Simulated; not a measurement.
**C5H12AlClN2: one molecule under many settings**

How do the results and run time of C5H12AlClN2 respond when the settings are drawn wide?

Program: an electronic-structure code, Gaussian basis. Level of theory: the settings change from run to run. These are calculated values, not measurements.

### Step 1. The relaxed structure

An earlier PBE0-D4 in a triple-zeta def2 set relaxation fixed the geometry.

SMILES `CC1=[N+](C)[Al-]([CH3])([Cl])[N]1C`, 21 atoms, charge 0, spin multiplicity 1.

Atoms are counted from 1 here; the program's logs count them from 0.

Bond lengths: C1–C2 1.489 Å, C1–H10 1.094 Å, C1–H11 1.090 Å, C1–H12 1.089 Å, C2–N3 1.326 Å, C2–N8 1.326 Å, N3–C4 1.434 Å, N3–Al5 1.919 Å, C4–H13 1.090 Å, C4–H14 1.096 Å, C4–H15 1.097 Å, Al5–C6 1.946 Å, Al5–Cl7 2.134 Å, Al5–N8 1.919 Å, C6–H16 1.094 Å, C6–H17 1.094 Å, C6–H18 1.094 Å, N8–C9 1.434 Å and more. Angles: C2–C1–H10 109.5°, C2–C1–H11 111.0°, C2–C1–H12 111.1°, H10–C1–H11 107.8°, H10–C1–H12 107.9°, H11–C1–H12 109.3°, C1–C2–N3 124.5°, C1–C2–N8 124.6°, N3–C2–N8 110.9°, C2–N3–C4 124.1°, C2–N3–Al5 89.9°, C4–N3–Al5 146.0°, N3–C4–H13 108.9°, N3–C4–H14 112.6°, N3–C4–H15 112.4°, H13–C4–H14 107.4°, H13–C4–H15 107.2°, H14–C4–H15 108.0° and more.

### Step 2. PBE/cc-pVTZ

This run has density fitting with def2-universal-jkfit, D3(BJ) dispersion, high accuracy.

in.yaml reads:

```yaml
crystal:
  periodic: [false, false, false]
  atoms:
    - {symbol: C, position_ang: [-0.673264, -2.145799, -0.094976]}
    - {symbol: C, position_ang: [-0.161255, -0.751071, -0.192173]}
    - {symbol: N, position_ang: [1.031545, -0.358152, 0.233917]}
    - {symbol: C, position_ang: [2.005179, -1.233162, 0.819326]}
    - {symbol: Al, position_ang: [0.630628, 1.437044, -0.314046]}
    - {symbol: C, position_ang: [0.406444, 2.801530, 1.055738]}
    - {symbol: Cl, position_ang: [1.696635, 2.014701, -2.069690]}
    - {symbol: N, position_ang: [-0.842550, 0.267982, -0.697965]}
    - {symbol: C, position_ang: [-2.161358, 0.161015, -1.251037]}
    - {symbol: H, position_ang: [-1.165142, -2.287954, 0.871816]}
    - {symbol: H, position_ang: [0.141375, -2.866092, -0.163911]}
    - {symbol: H, position_ang: [-1.403611, -2.351188, -0.876588]}
    - {symbol: H, position_ang: [2.864704, -0.643604, 1.137295]}
    - {symbol: H, position_ang: [1.622547, -1.758524, 1.702010]}
    - {symbol: H, position_ang: [2.372178, -1.984432, 0.109522]}
    - {symbol: H, position_ang: [-0.149294, 2.423979, 1.919225]}
    - {symbol: H, position_ang: [1.373066, 3.166234, 1.416509]}
    - {symbol: H, position_ang: [-0.132841, 3.671174, 0.667945]}
    - {symbol: H, position_ang: [-2.886633, -0.243509, -0.535677]}
    - {symbol: H, position_ang: [-2.187286, -0.463979, -2.151819]}
    - {symbol: H, position_ang: [-2.505566, 1.154209, -1.538421]}
basis:
  gaussian: {orbitals: cc-pVTZ, fitting: {mean_field: def2-universal-jkfit}}
hamiltonian: {xc: {name: PBE}, dispersion: d3bj}
accuracy: high
```

Command:

```sh
> dft run in.yaml --threads 4 --pin off --events-out ev --progress --plain --max-ram 46080MiB --backend cuda --devices 0, --max-vram 37GiB
```

The log of the run:

```text
Functional definition: PBE
  name "PBE"
  cite "Perdew, Burke & Ernzerhof, Phys. Rev. Lett. 77, 3865 (1996) doi:10.1103/PhysRevLett.77.3865"
  parent pbe
  parameter kappa = 0.804
  parameter beta = 0.06672455060314922
  exchange = pbe_x(kappa = kappa, mu = beta*pi^2/3)
  correlation = pbe_c(beta = beta)
1001 factors; integrals over basis functions are off by at most 9.3e-1 eV
mean field evaluation 1: about -27440.9082 eV, gradient 1.1e2 eV
mean field evaluation 2: about -27399.5599 eV, gradient 1.6e2 eV
mean field evaluation 4: about -27467.6941 eV, gradient 1.7e1 eV
mean field evaluation 8: about -27468.2588 eV, gradient 4.8e-1 eV
mean field evaluation 16: about -27468.2593 eV, gradient 2.5e-4 eV
mean field -27468.25928505 eV, -1009.4399100706 hartree, gradient 5.5e-8 eV, S^2 0.000000; 0 other end points of the search recorded, 0 dependent functions left out
reference -27468.25929051 eV, -1009.4399102712 hartree; 43, 43 occupied and 403, 403 virtual orbitals, 1001 factors
Total energy: -27468.81376313 eV, -1009.4602867645 hartree
```

It took 3.2 s on 1 × H100 (card shared with other runs) with 4 threads of AMD EPYC 7R13, shared host; peak host memory 1.1 GiB.

### Step 3. PBEsol/ANO-RCC-VTZP

in.yaml: that of step 2 with these lines changed.

```diff
@@ -25,4 +25,4 @@
 basis:
-  gaussian: {orbitals: cc-pVTZ, fitting: {mean_field: def2-universal-jkfit}}
-hamiltonian: {xc: {name: PBE}, dispersion: d3bj}
-accuracy: high
+  gaussian: {orbitals: ANO-RCC-VTZP}
+hamiltonian: {xc: {name: PBEsol}}
+output: {forces: true}
```

The command is unchanged.

The log of the run, shortened:

```text
Functional definition: PBEsol
  name "PBEsol"
  cite "Perdew et al., Phys. Rev. Lett. 100, 136406 (2008) doi:10.1103/PhysRevLett.100.136406"
  cite "Perdew, Burke & Ernzerhof, Phys. Rev. Lett. 77, 3865 (1996) doi:10.1103/PhysRevLett.77.3865"
  parent pbesol
[...]
2913 factors; their error is unknown
[...]
mean field -27456.56665086 eV, -1009.0102136899 hartree, gradient 8.9e-6 eV, S^2 0.000000; 0 other end points of the search recorded, 0 dependent functions left out
[...]
reference -27456.56674018 eV, -1009.0102169722 hartree; 43, 43 occupied and 403, 403 virtual orbitals, 2913 factors
Total energy: -27456.56674018 eV, -1009.0102169722 hartree
Relativity: scalar
Atom 0 at    -0.673264    -2.145799    -0.094976 Å, force     0.098140     0.280935    -0.008610 eV/Å
Atom 1 at    -0.161255    -0.751071    -0.192173 Å, force    -0.155390    -0.424739     0.026987 eV/Å
[...]
Atom 11 at    -1.403611    -2.351188    -0.876588 Å, force    -0.227996    -0.058529    -0.228416 eV/Å
Atom 12 at     2.864704    -0.643604     1.137295 Å, force     0.254403     0.152881     0.093049 eV/Å
Atom 13 at     1.622547    -1.758524     1.702010 Å, force    -0.106847    -0.156437     0.253930 eV/Å
Atom 14 at     2.372178    -1.984432     0.109522 Å, force     0.108361    -0.224118    -0.204818 eV/Å
Atom 15 at    -0.149294     2.423979     1.919225 Å, force    -0.143427    -0.102761     0.218930 eV/Å
Atom 16 at     1.373066     3.166234     1.416509 Å, force     0.252275     0.090614     0.085491 eV/Å
Atom 17 at    -0.132841     3.671174     0.667945 Å, force    -0.136773     0.220831    -0.107936 eV/Å
Atom 18 at    -2.886633    -0.243509    -0.535677 Å, force    -0.213679    -0.119120     0.202534 eV/Å
Atom 19 at    -2.187286    -0.463979    -2.151819 Å, force    -0.012484    -0.185499    -0.264196 eV/Å
Atom 20 at    -2.505566     1.154209    -1.538421 Å, force    -0.111532     0.275448    -0.090723 eV/Å
Dipole moment:    -0.518108    -0.918925     0.424997 e Å
```

Run time: 12 s. Hardware: 1 × H100 (card shared with other runs) with 4 threads of AMD EPYC 7R13, shared host; peak host memory 1.4 GiB.

Largest force 0.473 eV/Å, dipole 5.46 D.

### Step 4. MP2/6-31++G**

This run has charge -1, multiplicity 2, atoms shaken by 0.15 Å, density fitting with cc-pVTZ-jkfit.

in.yaml reads:

```yaml
crystal:
  periodic: [false, false, false]
  atoms:
    - {symbol: C, position_ang: [-0.804957, -2.264396, -0.282728]}
    - {symbol: C, position_ang: [-0.214741, -0.726612, -0.072866]}
    - {symbol: N, position_ang: [1.002417, -0.180896, 0.427343]}
    - {symbol: C, position_ang: [1.806660, -1.187718, 1.090947]}
    - {symbol: Al, position_ang: [0.778874, 1.681299, -0.414676]}
    - {symbol: C, position_ang: [0.451679, 2.912368, 0.977579]}
    - {symbol: Cl, position_ang: [1.618743, 1.981401, -2.083943]}
    - {symbol: N, position_ang: [-0.744518, 0.359691, -0.653659]}
    - {symbol: C, position_ang: [-2.382968, 0.168912, -1.403189]}
    - {symbol: H, position_ang: [-1.010093, -2.266016, 0.912963]}
    - {symbol: H, position_ang: [0.313659, -3.033264, -0.038794]}
    - {symbol: H, position_ang: [-1.391566, -2.700375, -0.680382]}
    - {symbol: H, position_ang: [2.909054, -0.645012, 1.104232]}
    - {symbol: H, position_ang: [1.850620, -1.569909, 1.415721]}
    - {symbol: H, position_ang: [2.533939, -2.074803, 0.378830]}
    - {symbol: H, position_ang: [-0.019762, 2.199048, 1.920072]}
    - {symbol: H, position_ang: [1.216542, 3.120609, 1.514727]}
    - {symbol: H, position_ang: [-0.210362, 4.085135, 0.724797]}
    - {symbol: H, position_ang: [-2.949567, -0.219762, -0.428473]}
    - {symbol: H, position_ang: [-2.055298, -0.152038, -2.277478]}
    - {symbol: H, position_ang: [-2.480856, 1.211678, -1.394073]}
basis:
  gaussian: {orbitals: "6-31++G**", fitting: {mean_field: cc-pVTZ-jkfit}}
total_charge: -1
magnetization: {spin_polarized: true, initial_magnetization: 1}
hamiltonian: {xc: {name: HF}}
correlation: {method: mp2}
```

Command:

```sh
> dft run in.yaml --threads 4 --pin off --events-out ev --progress --plain --max-ram 46080MiB --backend cpu
```

The log of the run, shortened:

```text
Functional definition: HF
  name "HF"
  cite "Fock, Z. Phys. 61, 126 (1930) doi:10.1007/BF01340294"
  parent pbe
[...]
1155 factors; integrals over basis functions are off by at most 1.6e-1 eV
[...]
mean field -27356.53794377 eV, -1005.3342265063 hartree, gradient 2.5e-6 eV, S^2 0.750321; 13 other end points of the search recorded, 0 dependent functions left out
17 core orbitals not correlated: weight in the atoms' cores, before any rotation towards them, 1.000 or more for the frozen orbitals, at most 0.000 for the correlated occupied ones
reference -27356.53794377 eV, -1005.3342265063 hartree; 27, 26 occupied and 207, 208 virtual orbitals, 1155 factors
second order -35.39328052 eV of doubles, -0.00000000 eV of singles
Total energy: -27391.93122429 eV, -1006.6349055749 hartree
```

Wall time 76 s (4 threads of AMD EPYC 7R13, shared host); peak memory 1.1 GiB.

⟨S²⟩ 0.750.

### Step 5. LC-wPBE/6-31G

This run has a point charge of 2.00 e beside it.

in.yaml reads:

```yaml
crystal:
  periodic: [false, false, false]
  atoms:
    - {symbol: C, position_ang: [-0.673264, -2.145799, -0.094976]}
    - {symbol: C, position_ang: [-0.161255, -0.751071, -0.192173]}
    - {symbol: N, position_ang: [1.031545, -0.358152, 0.233917]}
    - {symbol: C, position_ang: [2.005179, -1.233162, 0.819326]}
    - {symbol: Al, position_ang: [0.630628, 1.437044, -0.314046]}
    - {symbol: C, position_ang: [0.406444, 2.801530, 1.055738]}
    - {symbol: Cl, position_ang: [1.696635, 2.014701, -2.069690]}
    - {symbol: N, position_ang: [-0.842550, 0.267982, -0.697965]}
    - {symbol: C, position_ang: [-2.161358, 0.161015, -1.251037]}
    - {symbol: H, position_ang: [-1.165142, -2.287954, 0.871816]}
    - {symbol: H, position_ang: [0.141375, -2.866092, -0.163911]}
    - {symbol: H, position_ang: [-1.403611, -2.351188, -0.876588]}
    - {symbol: H, position_ang: [2.864704, -0.643604, 1.137295]}
    - {symbol: H, position_ang: [1.622547, -1.758524, 1.702010]}
    - {symbol: H, position_ang: [2.372178, -1.984432, 0.109522]}
    - {symbol: H, position_ang: [-0.149294, 2.423979, 1.919225]}
    - {symbol: H, position_ang: [1.373066, 3.166234, 1.416509]}
    - {symbol: H, position_ang: [-0.132841, 3.671174, 0.667945]}
    - {symbol: H, position_ang: [-2.886633, -0.243509, -0.535677]}
    - {symbol: H, position_ang: [-2.187286, -0.463979, -2.151819]}
    - {symbol: H, position_ang: [-2.505566, 1.154209, -1.538421]}
basis:
  gaussian: {orbitals: 6-31G, point_charges: [{charge: 2.00, position_ang: [6.089, 0.928, 0.637]}]}
hamiltonian: {xc: {name: LC-wPBE}}
```

Same command.

The log of the run, shortened:

```text
Functional definition: LC-wPBE
  name "LC-wPBE"
  cite "Vydrov & Scuseria, J. Chem. Phys. 125, 234109 (2006) doi:10.1063/1.2409292"
  cite "Heyd & Scuseria, J. Chem. Phys. 120, 7274 (2004) doi:10.1063/1.1668634"
  cite "Ernzerhof & Perdew, J. Chem. Phys. 109, 3313 (1998) doi:10.1063/1.476928"
  cite "Perdew, Burke & Ernzerhof, Phys. Rev. Lett. 77, 3865 (1996) doi:10.1103/PhysRevLett.77.3865"
  parent pbe
[...]
1561 factors; integrals over basis functions are off by at most 1.9e-4 eV
659 factors; integrals over basis functions are off by at most 1.3e-5 eV
[...]
mean field -27469.78468565 eV, -1009.4959675088 hartree, gradient 1.5e-5 eV, S^2 0.000000; 0 other end points of the search recorded, 0 dependent functions left out
reference -27469.78468566 eV, -1009.4959675090 hartree; 43, 43 occupied and 70, 70 virtual orbitals, 1561 factors
Total energy: -27469.78468566 eV, -1009.4959675090 hartree
```

Wall time 3.3 s (4 threads of AMD EPYC 7R13, shared host); peak memory 1.1 GiB.

### Step 6. CAM-B3LYP/def2-mTZVP

Options: D4 dispersion, the search for lower states set to light.

in.yaml: that of step 5 with these lines changed.

```diff
@@ -25,3 +25,5 @@
 basis:
-  gaussian: {orbitals: 6-31G, point_charges: [{charge: 2.00, position_ang: [6.089, 0.928, 0.637]}]}
-hamiltonian: {xc: {name: LC-wPBE}}
+  gaussian: {orbitals: def2-mTZVP}
+hamiltonian: {xc: {name: CAM-B3LYP}, dispersion: d4}
+scf: {lower_state_search: light}
+output: {forces: true}
```

Launched as before.

The log of the run, shortened:

```text
Functional definition: CAM-B3LYP
  name "CAM-B3LYP"
  cite "Yanai, Tew & Handy, Chem. Phys. Lett. 393, 51 (2004) doi:10.1016/j.cplett.2004.06.011"
  cite "Iikura, Tsuneda, Yanai & Hirao, J. Chem. Phys. 115, 3540 (2001) doi:10.1063/1.1383587"
  cite "Becke, Phys. Rev. A 38, 3098 (1988) doi:10.1103/PhysRevA.38.3098"
  cite "Lee, Yang & Parr, Phys. Rev. B 37, 785 (1988) doi:10.1103/PhysRevB.37.785"
  cite "Vosko, Wilk & Nusair, Can. J. Phys. 58, 1200 (1980) doi:10.1139/p80-159"
[...]
  # Exact exchange under (alpha + beta erf(omega r))/r, Becke's under what is left of 1/r.
[...]
1998 factors; integrals over basis functions are off by at most 1.0e-3 eV
593 factors; integrals over basis functions are off by at most 8.7e-6 eV
[...]
Atom 11 at    -1.403611    -2.351188    -0.876588 Å, force     0.067216    -0.013104     0.065721 eV/Å
Atom 12 at     2.864704    -0.643604     1.137295 Å, force    -0.061623    -0.053687    -0.019648 eV/Å
Atom 13 at     1.622547    -1.758524     1.702010 Å, force     0.034730     0.041440    -0.066211 eV/Å
Atom 14 at     2.372178    -1.984432     0.109522 Å, force    -0.021589     0.063558     0.062285 eV/Å
Atom 15 at    -0.149294     2.423979     1.919225 Å, force     0.036343     0.049275    -0.040292 eV/Å
Atom 16 at     1.373066     3.166234     1.416509 Å, force    -0.081434     0.005293     0.006807 eV/Å
Atom 17 at    -0.132841     3.671174     0.667945 Å, force     0.035882    -0.034334     0.065065 eV/Å
Atom 18 at    -2.886633    -0.243509    -0.535677 Å, force     0.052158     0.034937    -0.057322 eV/Å
Atom 19 at    -2.187286    -0.463979    -2.151819 Å, force    -0.004178     0.057476     0.070186 eV/Å
Atom 20 at    -2.505566     1.154209    -1.538421 Å, force     0.017072    -0.080125     0.019993 eV/Å
Dipole moment:    -0.556316    -1.001042     0.446490 e Å
```

Wall time 10 s (4 threads of AMD EPYC 7R13, shared host); peak memory 1.1 GiB.

Largest force 0.307 eV/Å, dipole 5.90 D.

### Step 7. PBE0-DH/6-31++G**

This run has multiplicity 3.

in.yaml: that of step 6 with these lines changed.

```diff
@@ -25,5 +25,4 @@
 basis:
-  gaussian: {orbitals: def2-mTZVP}
-hamiltonian: {xc: {name: CAM-B3LYP}, dispersion: d4}
-scf: {lower_state_search: light}
-output: {forces: true}
+  gaussian: {orbitals: "6-31++G**"}
+magnetization: {spin_polarized: true, initial_magnetization: 2}
+hamiltonian: {xc: {name: PBE0-DH}}
```

The command is unchanged.

The log of the run, shortened:

```text
Functional definition: PBE0-DH
  name "PBE0-DH"
  cite "Brémond & Adamo, J. Chem. Phys. 135, 024106 (2011) doi:10.1063/1.3604569"
  cite "Perdew, Burke & Ernzerhof, Phys. Rev. Lett. 77, 3865 (1996) doi:10.1103/PhysRevLett.77.3865"
[...]
2251 factors; integrals over basis functions are off by at most 1.1e-3 eV
[...]
mean field -27456.26254862 eV, -1008.9990381386 hartree, gradient 1.7e-6 eV, S^2 2.018125; 2 other end points of the search recorded, 0 dependent functions left out
17 core orbitals not correlated: weight in the atoms' cores, before any rotation towards them, 1.000 or more for the frozen orbitals, at most 0.000 for the correlated occupied ones
reference -27456.26262038 eV, -1008.9990407757 hartree; 27, 25 occupied and 207, 209 virtual orbitals, 2251 factors
second order -41.00261298 eV of doubles, -0.00000000 eV of singles
Total energy: -27461.38794700 eV, -1009.1873930550 hartree
```

It took 61 s on 4 threads of AMD EPYC 7R13, shared host; peak memory 1.8 GiB.

⟨S²⟩ 2.018.

(Continued in part 2 of 2.)
